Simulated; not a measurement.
# O on a TiAl₃(110) slab cut from the I4/mmm phase: a line through a two-coordinate scan

Aim: follow the energy of O on a TiAl₃(110) slab cut from the I4/mmm phase (8 atoms of substrate and one adsorbate in a 1 × 1 cell) along one coordinate, position of O9 along the second surface vector, from above Al8, with the other held at position of O9 along the first surface vector, from above Al8 = 0.167.

Computed with an electronic-structure code (DFT PBE+D3(BJ), scalar-relativistic, plane waves, PAW, unless a step's input says otherwise).

2 further runs of the same task are left out: 1 for a known fault of the program, 1 set aside as unsound or not needed.

### 1 The system as given

The structure is monoclinic, space group Cm (No. 8). The conventional cell has a = 8.496 Å, b = 5.366 Å, c = 21.119 Å, α = 90.00°, β = 90.00°, γ = 90.00°. Al (site symmetry 1) is surrounded by 5 Al at 2.68 to 2.85 Å and 2 Ti at 2.85 Å. Around Ti (site symmetry m) lie 11 Al at 2.68 to 2.89 Å. Al (site symmetry m) is surrounded by 3 Ti at 2.68 to 2.72 Å and 8 Al at 2.85 to 2.89 Å. Al (site symmetry 1) has 7 Al at 2.68 to 2.89 Å and 4 Ti at 2.82 to 2.89 Å as nearest neighbours. Ti (site symmetry m) is surrounded by 7 Al at 2.68 to 2.82 Å. Al (site symmetry m) is surrounded by 3 Ti at 2.68 to 2.78 Å and 4 Al at 2.85 Å and 1 O at 3.32 Å. O (site symmetry m) has 1 Al at 3.32 Å as nearest neighbours.

As a file:

```
Al Ti O
1.0
     5.02419    0.00000    0.00000
     2.15888    4.53670    0.00000
     0.00000    0.00000   21.11871
Al Ti O
6 2 1
Direct
  0.50000 0.00000 0.18941
  0.00000 0.50000 0.18941
  0.00000 0.00000 0.25292
  0.00000 0.50000 0.32087
  0.50000 0.00000 0.32087
  0.50000 0.50000 0.38443
  0.50000 0.50000 0.25292
  0.00000 0.00000 0.38150
  0.66667 0.66667 0.52649
```

This is the geometry of the first run shown, built on a cell relaxed beforehand with the same method.

### 2 What is varied

Atoms count from 1 in the order of the input.

O is moved over the surface cell at a fixed height above a rigid substrate; the origin of the map has the adsorbate above Al8; the height is held at 3.00 Å.

- position of O9 along the first surface vector, from above Al8: 6 values from 0.000 to 0.833, periodic
- position of O9 along the second surface vector, from above Al8: 6 values from 0.000 to 0.833, periodic

Nothing else is relaxed. Points are written as (first, second).

The two vectors of the plane (Å): (5.024, 0.000, 0.000); (2.159, 4.537, 0.000).

### 3 The run at (1/6, 1/6) of the map's two axes

The cell repeats along c, and a dipole correction in the vacuum removes the field between the copies.

input.yaml reads:

```yaml
crystal:
  lattice:
    - [5.0241861184, 0.0, 0.0]
    - [2.1588814492, 4.5367033229, 0.0]
    - [0.0, 0.0, 21.118711459]
  atoms:
    - { symbol: Al, position: [0.5, 0.0, 0.1894054951] }
    - { symbol: Al, position: [0.0, 0.5, 0.1894054951] }
    - { symbol: Ti, position: [0.5, 0.5, 0.2529248171] }
    - { symbol: Al, position: [0.0, 0.0, 0.2529248171] }
    - { symbol: Al, position: [0.0, 0.5, 0.3208670637] }
    - { symbol: Al, position: [0.5, 0.0, 0.3208670637] }
    - { symbol: Ti, position: [0.0, 0.0, 0.3814982025] }
    - { symbol: Al, position: [0.5, 0.5, 0.3844321409] }
    - { symbol: O, position: [0.6666666667, 0.6666666667, 0.5264862622] }
basis:
  ecutwfc: 420
kpoints:
  mp_grid: { grid: [6, 6, 1] }
hamiltonian:
  xc: pbe
  pseudopotentials: { kind: paw, paw: { folder: soft_1 } }
  dispersion: d3bj
scf:
  occupations: { method: gaussian, width: 0.1 }
output:
  forces: true
  eigenvalues: true
efield:
  axis: 3
  dipole_correction: true
  ramp_width: 0.04
```

Run with:

```console
> dft run input.yaml --threads 1 --pin off --max-ram 3072MiB --backend cpu --events-out ev --progress --plain --runs-dir out
```

What it wrote, shortened:

```text
Warning: RAYON_NUM_THREADS=1 ignored (pool sized by the plan → 1); use --threads N
[...]
Pseudopotentials: kind: paw
Pseudopotential: Al, paw, valence charge 3, recommended cutoff 420 eV (normal), <dir>
Pseudopotential: Ti, paw, valence charge 12, recommended cutoff 420 eV (normal), <dir>
Pseudopotential: O, paw, valence charge 6, recommended cutoff 420 eV (normal), <dir>
Functional definition: PBE
[...]
Crystal: 9 atoms, lattice volume = 481.364 Å³
Basis set: ecut = 420 eV, 9393 PW (Γ), exchange–correlation on 72×72×288 points (8 copies of the dense FFT grid, shifted against one another)
Bands: 33, of which v1, the nominal top of the filled ones, is band 24 counted from 1 (23 counted from 0)
Symmetry: 2 space group operations
Space group: Cm (ITA 8), of the structure as read, at distance tolerance 7.8e-5 Å
k-points: 13 of 36 (time reversal used)
[...]
SCF iter   1: F=—  HF=-8791.405444 eV  |F-HF|=—  |Δ(HF+E_count)|=         —  Δρ=6.13e-2  dr2=4.62e1  ethr=3.10e-3  p=-0.000 e·Å  D=-2.52e-7 V/Å  ΔV_dip=0.00 eV  dr2_dipole=1.07e1  V_vac-E_F(+/−)=7.62/7.62 eV  ⟨swp⟩=8.4  Hψ=2241  notcnv=0
[...]
SCF iter  60: F=-8785.994360 eV  HF=-8785.994360 eV  |F-HF|=3.77e-8  |Δ(HF+E_count)|=   9.21e-8  Δρ=5.24e-6  dr2=5.03e-8  ethr=2.08e-10  p=-0.504 e·Å  D=-1.89e-1 V/Å  ΔV_dip=4.00 eV  dr2_dipole=1.10e-11  V_vac-E_F(+/−)=8.19/4.19 eV  ⟨swp⟩=16.4  Hψ=2227  notcnv=0
[...]
SCF converged after 60 iterations
Free energy (F): -8785.994360 eV
[...]
E sigma→0 (E₀):  -8785.947026 eV
Entropy (-TS):   -0.094668 eV (-10.519 meV/atom)
Fermi energy:    -1.811048 eV
Dipole field:    D = -0.189326 V/Å  (p = -0.503641 e·Å, saw-weighted, corrected)
Work function:   Φ+ = 8.1932 eV   Φ− = 4.1949 eV
Levels:          The Fermi level and band energies are counted from a zero that moves with the ramp; work functions are not
[...]
--- Forces (eV/Å), atoms counted from 1 ---
  atom   1  Al    -0.00124969    -0.03291541     0.51654174
  atom   2  Al    -0.03025871     0.01301524     0.51654174
  atom   3  Ti     0.04854333     0.03065914    -0.42283061
  atom   4  Al    -0.00039001    -0.00024633    -0.56958508
  atom   5  Al     0.03440829     0.00033443    -0.04439431
  atom   6  Al     0.01508715     0.03092605    -0.04439431
  atom   7  Ti    -0.02274201    -0.01436347     0.89386271
  atom   8  Al     0.18728073     0.11828332     0.62713190
[...]
--- Band table (eV; the first three rows and the last of 13) ---
[...]
```

Run time: 58 s. Hardware: 1 thread of Arm Neoverse V2, shared host; peak memory 0.58 GiB.

From the log: work function 8.19 eV (top face), 4.19 eV (bottom face); dipole along +c -0.504 e·Å per cell.

### 4 The run at (1/6, 2/6) of the map's two axes

input.yaml, as its differences from that of step 3:

```diff
@@ -14,3 +14,3 @@
     - { symbol: Al, position: [0.5, 0.5, 0.3844321409] }
-    - { symbol: O, position: [0.6666666667, 0.6666666667, 0.5264862622] }
+    - { symbol: O, position: [0.6666666667, 0.8333333333, 0.5264862622] }
 basis:
```

Run with:

```console
> dft run input.yaml --threads 1 --pin off --max-ram 3072MiB --backend cpu --events-out ev --progress --plain --runs-dir out
```

What it wrote, shortened:

```text
Warning: RAYON_NUM_THREADS=1 ignored (pool sized by the plan → 1); use --threads N
[...]
[... 5 set-up lines as earlier in the session ...]
[...]
Crystal: 9 atoms, lattice volume = 481.364 Å³
Basis set: ecut = 420 eV, 9393 PW (Γ), exchange–correlation on 72×72×288 points (8 copies of the dense FFT grid, shifted against one another)
Bands: 33, of which v1, the nominal top of the filled ones, is band 24 counted from 1 (23 counted from 0)
Symmetry: 1 space group operations
Space group: P1 (ITA 1), of the structure as read, at distance tolerance 7.8e-5 Å
k-points: 20 of 36 (time reversal used)
[...]
SCF converged after 29 iterations
Free energy (F): -8785.906411 eV
[...]
E sigma→0 (E₀):  -8785.856128 eV
Entropy (-TS):   -0.100566 eV (-11.174 meV/atom)
Fermi energy:    -1.839110 eV
Dipole field:    D = -0.192081 V/Å  (p = -0.510970 e·Å, saw-weighted, corrected)
Work function:   Φ+ = 8.2524 eV   Φ− = 4.1959 eV
Levels:          The Fermi level and band energies are counted from a zero that moves with the ramp; work functions are not
[...]
--- Forces (eV/Å), atoms counted from 1 ---
  atom   1  Al    -0.00554064    -0.01562406     0.49802907
  atom   2  Al    -0.01528983     0.00216317     0.50282347
  atom   3  Ti     0.04018280     0.02666793    -0.47555754
  atom   4  Al    -0.00001725     0.00043548    -0.59236412
  atom   5  Al     0.01738531     0.00834862    -0.01773747
  atom   6  Al     0.01588975     0.00869480    -0.07983490
  atom   7  Ti    -0.19187813    -0.10112299     1.03059271
  atom   8  Al     0.09024186     0.05345991     0.40134204
[...]
--- Band table (eV; the first three rows and the last of 20) ---
[...]
```

It took 52 s on 1 thread of Arm Neoverse V2, shared host; peak memory 0.64 GiB.

Read from this run: work function 8.25 eV (top face), 4.20 eV (bottom face); dipole along +c -0.511 e·Å per cell.

### 5 The run at (1/6, 3/6) of the map's two axes

input.yaml, as its differences from that of step 4:

```diff
@@ -14,3 +14,3 @@
     - { symbol: Al, position: [0.5, 0.5, 0.3844321409] }
-    - { symbol: O, position: [0.6666666667, 0.8333333333, 0.5264862622] }
+    - { symbol: O, position: [0.6666666667, 1.0, 0.5264862622] }
 basis:
```

Run with:

```console
> dft run input.yaml --threads 1 --pin off --max-ram 3072MiB --backend cpu --events-out ev --progress --plain --runs-dir out
```

What it wrote, shortened:

```text
Warning: RAYON_NUM_THREADS=1 ignored (pool sized by the plan → 1); use --threads N
[...]
[... 5 set-up lines as earlier in the session ...]
[...]
Crystal: 9 atoms, lattice volume = 481.364 Å³
Basis set: ecut = 420 eV, 9393 PW (Γ), exchange–correlation on 72×72×288 points (8 copies of the dense FFT grid, shifted against one another)
Bands: 33, of which v1, the nominal top of the filled ones, is band 24 counted from 1 (23 counted from 0)
[... 2 set-up lines as earlier in the session ...]
k-points: 20 of 36 (time reversal used)
[...]
SCF converged after 33 iterations
Free energy (F): -8786.033879 eV
[...]
E sigma→0 (E₀):  -8785.985496 eV
Entropy (-TS):   -0.096766 eV (-10.752 meV/atom)
Fermi energy:    -1.866304 eV
Dipole field:    D = -0.194826 V/Å  (p = -0.518274 e·Å, saw-weighted, corrected)
Work function:   Φ+ = 8.3095 eV   Φ− = 4.1950 eV
Levels:          The Fermi level and band energies are counted from a zero that moves with the ramp; work functions are not
[...]
--- Forces (eV/Å), atoms counted from 1 ---
  atom   1  Al    -0.01327241     0.01109294     0.49895773
  atom   2  Al     0.00794835    -0.00714578     0.50761457
  atom   3  Ti     0.02519696    -0.00775451    -0.49346629
  atom   4  Al     0.00734281    -0.01914542    -0.59764384
  atom   5  Al    -0.01134993     0.01940490    -0.00348322
  atom   6  Al     0.01046374    -0.01714736    -0.09991378
  atom   7  Ti    -0.36206727    -0.03763399     1.30165364
  atom   8  Al     0.03065544    -0.05560061     0.37535356
[...]
--- Band table (eV; the first three rows and the last of 20) ---
[...]
```

Wall time 62 s (1 thread of Arm Neoverse V2, shared host); peak memory 0.64 GiB.

This gives work function 8.31 eV (top face), 4.20 eV (bottom face); dipole along +c -0.518 e·Å per cell.

### 6 The run at (1/6, 4/6) of the map's two axes

input.yaml, as its differences from that of step 5:

```diff
@@ -14,3 +14,3 @@
     - { symbol: Al, position: [0.5, 0.5, 0.3844321409] }
-    - { symbol: O, position: [0.6666666667, 1.0, 0.5264862622] }
+    - { symbol: O, position: [0.6666666667, 1.1666666667, 0.5264862622] }
 basis:
```

Run with:

```console
> dft run input.yaml --threads 1 --pin off --max-ram 3072MiB --backend cpu --events-out ev --progress --plain --runs-dir out
```

What it wrote, shortened:

```text
Warning: RAYON_NUM_THREADS=1 ignored (pool sized by the plan → 1); use --threads N
[...]
[... 5 set-up lines as earlier in the session ...]
[...]
Crystal: 9 atoms, lattice volume = 481.364 Å³
Basis set: ecut = 420 eV, 9393 PW (Γ), exchange–correlation on 72×72×288 points (8 copies of the dense FFT grid, shifted against one another)
Bands: 33, of which v1, the nominal top of the filled ones, is band 24 counted from 1 (23 counted from 0)
[... 2 set-up lines as earlier in the session ...]
k-points: 20 of 36 (time reversal used)
[...]
SCF converged after 30 iterations
Free energy (F): -8786.235364 eV
[...]
E sigma→0 (E₀):  -8786.189334 eV
Entropy (-TS):   -0.092060 eV (-10.229 meV/atom)
Fermi energy:    -1.862040 eV
Dipole field:    D = -0.194617 V/Å  (p = -0.517718 e·Å, saw-weighted, corrected)
Work function:   Φ+ = 8.3025 eV   Φ− = 4.1924 eV
Levels:          The Fermi level and band energies are counted from a zero that moves with the ramp; work functions are not
[...]
--- Forces (eV/Å), atoms counted from 1 ---
  atom   1  Al    -0.01269282     0.01948111     0.51673174
  atom   2  Al     0.01481248    -0.00313947     0.52390276
  atom   3  Ti     0.02121108    -0.04892623    -0.44349908
  atom   4  Al     0.01950557    -0.03470916    -0.58862583
  atom   5  Al    -0.01929259     0.00843458    -0.01594125
  atom   6  Al    -0.00083731    -0.01385099    -0.08533511
  atom   7  Ti    -0.32229800     0.13906628     1.42018154
  atom   8  Al     0.01007699    -0.16427621     0.55442586
[...]
--- Band table (eV; the first three rows and the last of 20) ---
[...]
```

It took 53 s on 1 thread of Arm Neoverse V2, shared host; peak memory 0.64 GiB.

From the log: work function 8.30 eV (top face), 4.19 eV (bottom face); dipole along +c -0.518 e·Å per cell.

### 7 The run at (1/6, 5/6) of the map's two axes

input.yaml, as its differences from that of step 6:

```diff
@@ -14,3 +14,3 @@
     - { symbol: Al, position: [0.5, 0.5, 0.3844321409] }
-    - { symbol: O, position: [0.6666666667, 1.1666666667, 0.5264862622] }
+    - { symbol: O, position: [0.6666666667, 1.3333333333, 0.5264862622] }
 basis:
```

Run with:

```console
> dft run input.yaml --threads 1 --pin off --max-ram 3072MiB --backend cpu --events-out ev --progress --plain --runs-dir out
```

What it wrote, shortened:

```text
Warning: RAYON_NUM_THREADS=1 ignored (pool sized by the plan → 1); use --threads N
[...]
[... 5 set-up lines as earlier in the session ...]
[...]
Crystal: 9 atoms, lattice volume = 481.364 Å³
Basis set: ecut = 420 eV, 9393 PW (Γ), exchange–correlation on 72×72×288 points (8 copies of the dense FFT grid, shifted against one another)
Bands: 33, of which v1, the nominal top of the filled ones, is band 24 counted from 1 (23 counted from 0)
[... 2 set-up lines as earlier in the session ...]
k-points: 13 of 36 (time reversal used)
[...]
SCF converged after 32 iterations
Free energy (F): -8786.336371 eV
[...]
E sigma→0 (E₀):  -8786.291626 eV
Entropy (-TS):   -0.089491 eV (-9.943 meV/atom)
Fermi energy:    -1.836394 eV
Dipole field:    D = -0.192365 V/Å  (p = -0.511728 e·Å, saw-weighted, corrected)
Work function:   Φ+ = 8.2503 eV   Φ− = 4.1878 eV
Levels:          The Fermi level and band energies are counted from a zero that moves with the ramp; work functions are not
[...]
--- Forces (eV/Å), atoms counted from 1 ---
  atom   1  Al    -0.00631783     0.00308835     0.53262537
  atom   2  Al    -0.00007394     0.00703189     0.53262537
  atom   3  Ti     0.03228502    -0.05111762    -0.36878378
  atom   4  Al     0.02034981    -0.03222033    -0.56378209
  atom   5  Al    -0.00378010     0.00049508    -0.04635990
  atom   6  Al     0.00117725     0.00362606    -0.04635990
  atom   7  Ti    -0.13873142     0.21965668     1.21282097
  atom   8  Al     0.09500451    -0.15042285     0.87024578
[...]
--- Band table (eV; the first three rows and the last of 13) ---
[...]
```

Run time: 36 s. Hardware: 1 thread of Arm Neoverse V2, shared host; peak memory 0.57 GiB.

Read from this run: work function 8.25 eV (top face), 4.19 eV (bottom face); dipole along +c -0.512 e·Å per cell.

### 8 Results

```
position of O9 along the second surface vector, from above Al8  step  energy (eV)  slope (eV per unit fraction)  work function of the top face (eV)  dipole moment (e·Å)
                                                         0.000     –        0.115                          1.27                               8.199               −0.505
                                                         0.167     3        0.342                          1.16                               8.193               −0.504
                                                         0.333     4        0.430                         −0.18                               8.252               −0.511
                                                         0.500     5        0.302                         −1.18                               8.309               −0.518
                                                         0.667     6        0.101                         −1.07                               8.303               −0.518
                                                         0.833     7        0.000                          0.00                               8.250               −0.512
```

Energies count from the lowest point of the line. Rows without a step come from runs not printed here or follow by symmetry. Slopes come from the forces (and the stress, where the cell changes), not from differences of energies.

**Reading.** The lowest point of the line is at 0.833. The highest point computed, at 0.333, lies 0.430 eV above the lowest. This is one cut through a surface in two coordinates; the map's lowest point lies off it. The host is rigid and the atom is kept to this plane, so wells and barriers of the map are not those of diffusion. The final runs have no spin polarisation, so no magnetic state was tried and one may lie lower.
